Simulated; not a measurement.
# The cluster H3Au3: a spread of methods and bases

How do the results and run time of the cluster H3Au3 respond when the settings are drawn wide?

Method: the settings change from run to run; program: unnamed code, Gaussian basis.

1 further run of the same task is left out (set aside as unsound or not needed).

### 1 The molecule

The structure was relaxed beforehand with PBE-D4 in a triple-zeta def2 set. Au takes a core potential in def2 sets; no spin-orbit term is included.

6 atoms, charge 0, spin multiplicity 1.

Atoms are counted from 1 here; the program's logs count them from 0.

Bond lengths: Au1–Au2 2.685 Å, Au1–Au3 2.685 Å, Au1–H4 1.569 Å, Au2–Au3 2.685 Å, Au2–H6 1.569 Å, Au3–H5 1.569 Å. Angles: Au2–Au1–Au3 60.0°, Au2–Au1–H4 163.2°, Au3–Au1–H4 103.2°, Au1–Au2–Au3 60.0°, Au1–Au2–H6 103.1°, Au3–Au2–H6 163.1°, Au1–Au3–Au2 60.0°, Au1–Au3–H5 163.1°, Au2–Au3–H5 103.1°.

### 2 revPBE0/def2-mTZVP

This run has finite nuclei, D4 dispersion.

File in.yaml:

```yaml
crystal:
  periodic: [false, false, false]
  atoms:
    - {symbol: Au, position_ang: [-0.035527, -1.548224, 0.068467]}
    - {symbol: Au, position_ang: [-1.322077, 0.801718, -0.108187]}
    - {symbol: Au, position_ang: [1.358122, 0.746509, 0.039723]}
    - {symbol: H, position_ang: [1.082663, -2.644015, 0.178573]}
    - {symbol: H, position_ang: [1.748863, 2.265794, -0.007838]}
    - {symbol: H, position_ang: [-2.832044, 0.378228, -0.170739]}
basis:
  gaussian: {orbitals: def2-mTZVP, nuclear_model: gaussian}
hamiltonian: {xc: {name: revPBE0}, dispersion: d4}
output: {forces: true}
```

The run is started by

```bash
$ dft run in.yaml --threads 2 --pin off --events-out ev --progress --plain --max-ram 4352MiB
```

What it wrote, cut to the lines that bear on the results:

```text
Functional definition: revPBE0
  name "revPBE0"
  cite "Zhang & Yang, Phys. Rev. Lett. 80, 890 (1998) doi:10.1103/PhysRevLett.80.890"
  cite "Adamo & Barone, J. Chem. Phys. 110, 6158 (1999) doi:10.1063/1.478522"
  cite "Perdew, Burke & Ernzerhof, Phys. Rev. Lett. 77, 3865 (1996) doi:10.1103/PhysRevLett.77.3865"
[...]
1398 factors; integrals over basis functions are off by at most 1.8e-4 eV
[...]
mean field -11131.96942770 eV, -409.0923309480 hartree, gradient 4.0e-5 eV, S^2 0.000000; 0 other end points of the search recorded, 0 dependent functions left out
[...]
reference -11131.96947741 eV, -409.0923327749 hartree; 30, 30 occupied and 87, 87 virtual orbitals, 1398 factors
Total energy: -11132.46921174 eV, -409.1106976729 hartree
Atom 0 at    -0.035527    -1.548224     0.068467 Å, force    -0.205450    -0.201443    -0.002277 eV/Å
Atom 1 at    -1.322077     0.801718    -0.108187 Å, force    -0.071415     0.278227    -0.016311 eV/Å
Atom 2 at     1.358122     0.746509     0.039723 Å, force     0.276125    -0.076990     0.018591 eV/Å
Atom 3 at     1.082663    -2.644015     0.178573 Å, force     0.112159     0.013729     0.005604 eV/Å
Atom 4 at     1.748863     2.265794    -0.007838 Å, force    -0.067058     0.090325    -0.007876 eV/Å
Atom 5 at    -2.832044     0.378228    -0.170739 Å, force    -0.044362    -0.103847     0.002270 eV/Å
Dipole moment:     0.000257     0.000179     0.000004 e Å
```

Wall time 4.9 s (2 threads of Arm Neoverse V2, shared host).

Largest force 0.288 eV/Å, dipole 0.00 D.

### 3 r2SCAN/def2-mTZVP

This run has unrestricted orbitals, coordinates scaled by 0.96, a grid of angular degree 23, D3(BJ) dispersion.

File in.yaml:

```yaml
crystal:
  periodic: [false, false, false]
  atoms:
    - {symbol: Au, position_ang: [-0.034106, -1.486295, 0.065728]}
    - {symbol: Au, position_ang: [-1.269194, 0.769649, -0.103859]}
    - {symbol: Au, position_ang: [1.303798, 0.716649, 0.038135]}
    - {symbol: H, position_ang: [1.039357, -2.538254, 0.171430]}
    - {symbol: H, position_ang: [1.678909, 2.175162, -0.007524]}
    - {symbol: H, position_ang: [-2.718763, 0.363099, -0.163910]}
basis:
  gaussian: {orbitals: def2-mTZVP, final_grid: {core_spheres: 8, valence_spheres: 7, degree: 23}}
magnetization: {spin_polarized: true, initial_magnetization: 0}
hamiltonian: {xc: {name: r2SCAN}, dispersion: d3bj}
output: {forces: true}
```

Launched as before.

What it wrote, cut to the lines that bear on the results:

```text
Warning: the engine holds no damping parameters fitted to this dispersion correction and functional, so the run takes those fitted to r2scan beside the three-body term, which d3bj leaves out (hamiltonian.dispersion, under Limitations)
Functional definition: r2SCAN
  name "r2SCAN"
  cite "Furness, Kaplan, Ning, Perdew & Sun, J. Phys. Chem. Lett. 11, 8208 (2020) doi:10.1021/acs.jpclett.0c02405"
  cite "Furness, Kaplan, Ning, Perdew & Sun, J. Phys. Chem. Lett. 11, 9248 (2020) doi:10.1021/acs.jpclett.0c03077"
  parent r2scan
[...]
1110 factors; their error is unknown
[...]
mean field -11134.79137618 eV, -409.1960356419 hartree, gradient 4.0e-5 eV, S^2 0.000000; 0 other end points of the search recorded, 0 dependent functions left out
[...]
reference -11134.79139891 eV, -409.1960364773 hartree; 30, 30 occupied and 87, 87 virtual orbitals, 1110 factors
Total energy: -11134.84356435 eV, -409.1979535217 hartree
Atom 0 at    -0.034106    -1.486295     0.065728 Å, force    -1.059237    -0.389266    -0.039824 eV/Å
Atom 1 at    -1.269194     0.769649    -0.103859 Å, force     0.193668     1.113529    -0.039960 eV/Å
Atom 2 at     1.303798     0.716649     0.038135 Å, force     0.865551    -0.724344     0.079780 eV/Å
Atom 3 at     1.039357    -2.538254     0.171430 Å, force     1.034970    -1.024310     0.102579 eV/Å
Atom 4 at     1.678909     2.175162    -0.007524 Å, force     0.371442     1.411672    -0.043923 eV/Å
Atom 5 at    -2.718763     0.363099    -0.163910 Å, force    -1.406395    -0.387280    -0.058651 eV/Å
Dipole moment:     0.000151     0.000097     0.000004 e Å
```

Run time: 5.5 s. Hardware: 2 threads of Arm Neoverse V2, shared host.

Largest force 1.460 eV/Å, dipole 0.00 D, ⟨S²⟩ 0.000.

### 4 revPBE/def2-SVPD

Options: atoms shaken by 0.15 Å.

File in.yaml:

```yaml
crystal:
  periodic: [false, false, false]
  atoms:
    - {symbol: Au, position_ang: [-0.219955, -1.495658, 0.221418]}
    - {symbol: Au, position_ang: [-1.599243, 0.620931, -0.234185]}
    - {symbol: Au, position_ang: [1.328405, 0.979274, -0.033831]}
    - {symbol: H, position_ang: [1.304168, -2.470391, 0.324676]}
    - {symbol: H, position_ang: [1.573441, 2.320240, -0.082941]}
    - {symbol: H, position_ang: [-3.018828, 0.414458, -0.222180]}
basis:
  gaussian: {orbitals: def2-SVPD}
hamiltonian: {xc: {name: revPBE}}
output: {forces: true}
```

Launched as before.

What it wrote, cut to the lines that bear on the results:

```text
Functional definition: revPBE
  name "revPBE"
  cite "Zhang & Yang, Phys. Rev. Lett. 80, 890 (1998) doi:10.1103/PhysRevLett.80.890"
  cite "Perdew, Burke & Ernzerhof, Phys. Rev. Lett. 77, 3865 (1996) doi:10.1103/PhysRevLett.77.3865"
[...]
1173 factors; their error is unknown
[...]
mean field -11135.88871464 eV, -409.2363620867 hartree, gradient 7.4e-5 eV, S^2 0.000000; 0 other end points of the search recorded, 0 dependent functions left out
[...]
reference -11135.88877798 eV, -409.2363644141 hartree; 30, 30 occupied and 99, 99 virtual orbitals, 1173 factors
Total energy: -11135.88877798 eV, -409.2363644141 hartree
Atom 0 at    -0.219955    -1.495658     0.221418 Å, force     2.555576    -1.740837     0.187173 eV/Å
Atom 1 at    -1.599243     0.620931    -0.234185 Å, force     3.059896     1.712257    -0.151664 eV/Å
Atom 2 at     1.328405     0.979274    -0.033831 Å, force    -1.561965    -6.307323     0.291261 eV/Å
Atom 3 at     1.304168    -2.470391     0.324676 Å, force    -1.865368     1.118305    -0.078057 eV/Å
Atom 4 at     1.573441     2.320240    -0.082941 Å, force     1.062321     5.944913    -0.284558 eV/Å
Atom 5 at    -3.018828     0.414458    -0.222180 Å, force    -3.250460    -0.727314     0.035844 eV/Å
Dipole moment:    -0.101701     0.098836    -0.022571 e Å
```

Run time: 3.6 s. Hardware: 2 threads of Arm Neoverse V2, shared host.

Largest force 6.504 eV/Å, dipole 0.69 D.

### 5 RPBE/def2-SVP

Set apart from the defaults: charge +1, multiplicity 2.

File in.yaml:

```yaml
crystal:
  periodic: [false, false, false]
  atoms:
    - {symbol: Au, position_ang: [-0.035527, -1.548224, 0.068467]}
    - {symbol: Au, position_ang: [-1.322077, 0.801718, -0.108187]}
    - {symbol: Au, position_ang: [1.358122, 0.746509, 0.039723]}
    - {symbol: H, position_ang: [1.082663, -2.644015, 0.178573]}
    - {symbol: H, position_ang: [1.748863, 2.265794, -0.007838]}
    - {symbol: H, position_ang: [-2.832044, 0.378228, -0.170739]}
basis:
  gaussian: {orbitals: def2-SVP}
total_charge: 1
magnetization: {spin_polarized: true, initial_magnetization: 1}
hamiltonian: {xc: {name: RPBE}}
scf: {omitted_lower_state_checks: [starts]}
output: {forces: true}
```

Same command.

What it wrote, cut to the lines that bear on the results:

```text
Functional definition: RPBE
  name "RPBE"
  cite "Hammer, Hansen & Nørskov, Phys. Rev. B 59, 7413 (1999) doi:10.1103/PhysRevB.59.7413"
  cite "Perdew, Burke & Ernzerhof, Phys. Rev. Lett. 77, 3865 (1996) doi:10.1103/PhysRevLett.77.3865"
[...]
1134 factors; their error is unknown
[...]
mean field -11128.24955500 eV, -408.9556281478 hartree, gradient 1.5e-5 eV, S^2 0.753129; 0 other end points of the search recorded, 0 dependent functions left out
[...]
reference -11128.24960856 eV, -408.9556301160 hartree; 30, 29 occupied and 81, 82 virtual orbitals, 1134 factors
Total energy: -11128.24960856 eV, -408.9556301160 hartree
Atom 0 at    -0.035527    -1.548224     0.068467 Å, force    -0.029245    -0.753106     0.032436 eV/Å
Atom 1 at    -1.322077     0.801718    -0.108187 Å, force    -1.070450     0.767758    -0.092986 eV/Å
Atom 2 at     1.358122     0.746509     0.039723 Å, force     1.132152    -0.033627     0.062833 eV/Å
Atom 3 at     1.082663    -2.644015     0.178573 Å, force     0.196885    -0.096133     0.015206 eV/Å
Atom 4 at     1.748863     2.265794    -0.007838 Å, force    -0.159542     0.128316    -0.014409 eV/Å
Atom 5 at    -2.832044     0.378228    -0.170739 Å, force    -0.069800    -0.013208    -0.003081 eV/Å
Dipole moment:     0.079140     0.170494    -0.003473 e Å
Checks for a lower state left out: starts
```

Wall time 6.5 s (2 threads of Arm Neoverse V2, shared host).

Largest force 1.321 eV/Å, ⟨S²⟩ 0.753.

### 6 All runs side by side

| level | charge | multiplicity | geometry | functions | energy (eV) | time |
| --- | --- | --- | --- | --- | --- | --- |
| revPBE0/def2-mTZVP | 0 | 1 | relaxed | 117 | -11132.469 | 4.9 s |
| r2SCAN/def2-mTZVP | 0 | 1 | scaled | 117 | -11134.844 | 5.5 s |
| revPBE/def2-SVPD | 0 | 1 | shaken | 129 | -11135.889 | 3.6 s |
| RPBE/def2-SVP | 1 | 2 | relaxed | 111 | -11128.250 | 6.5 s |

### 7 What came out

| quantity | value |
| --- | --- |
| runs | 4 |
| quickest | revPBE/def2-SVPD, 3.6 s |
| slowest | RPBE/def2-SVP, 6.5 s |

The runs differ in state or geometry as well as level, so their energies can't be set against each other. The times lie within a factor of two. At the PBE-D4/def2-TZVP geometry and in the same state, runs without warnings or point charges leave forces up to 0.29 eV/Å (revPBE0/def2-mTZVP), against 6.5 eV/Å where the atoms were moved.
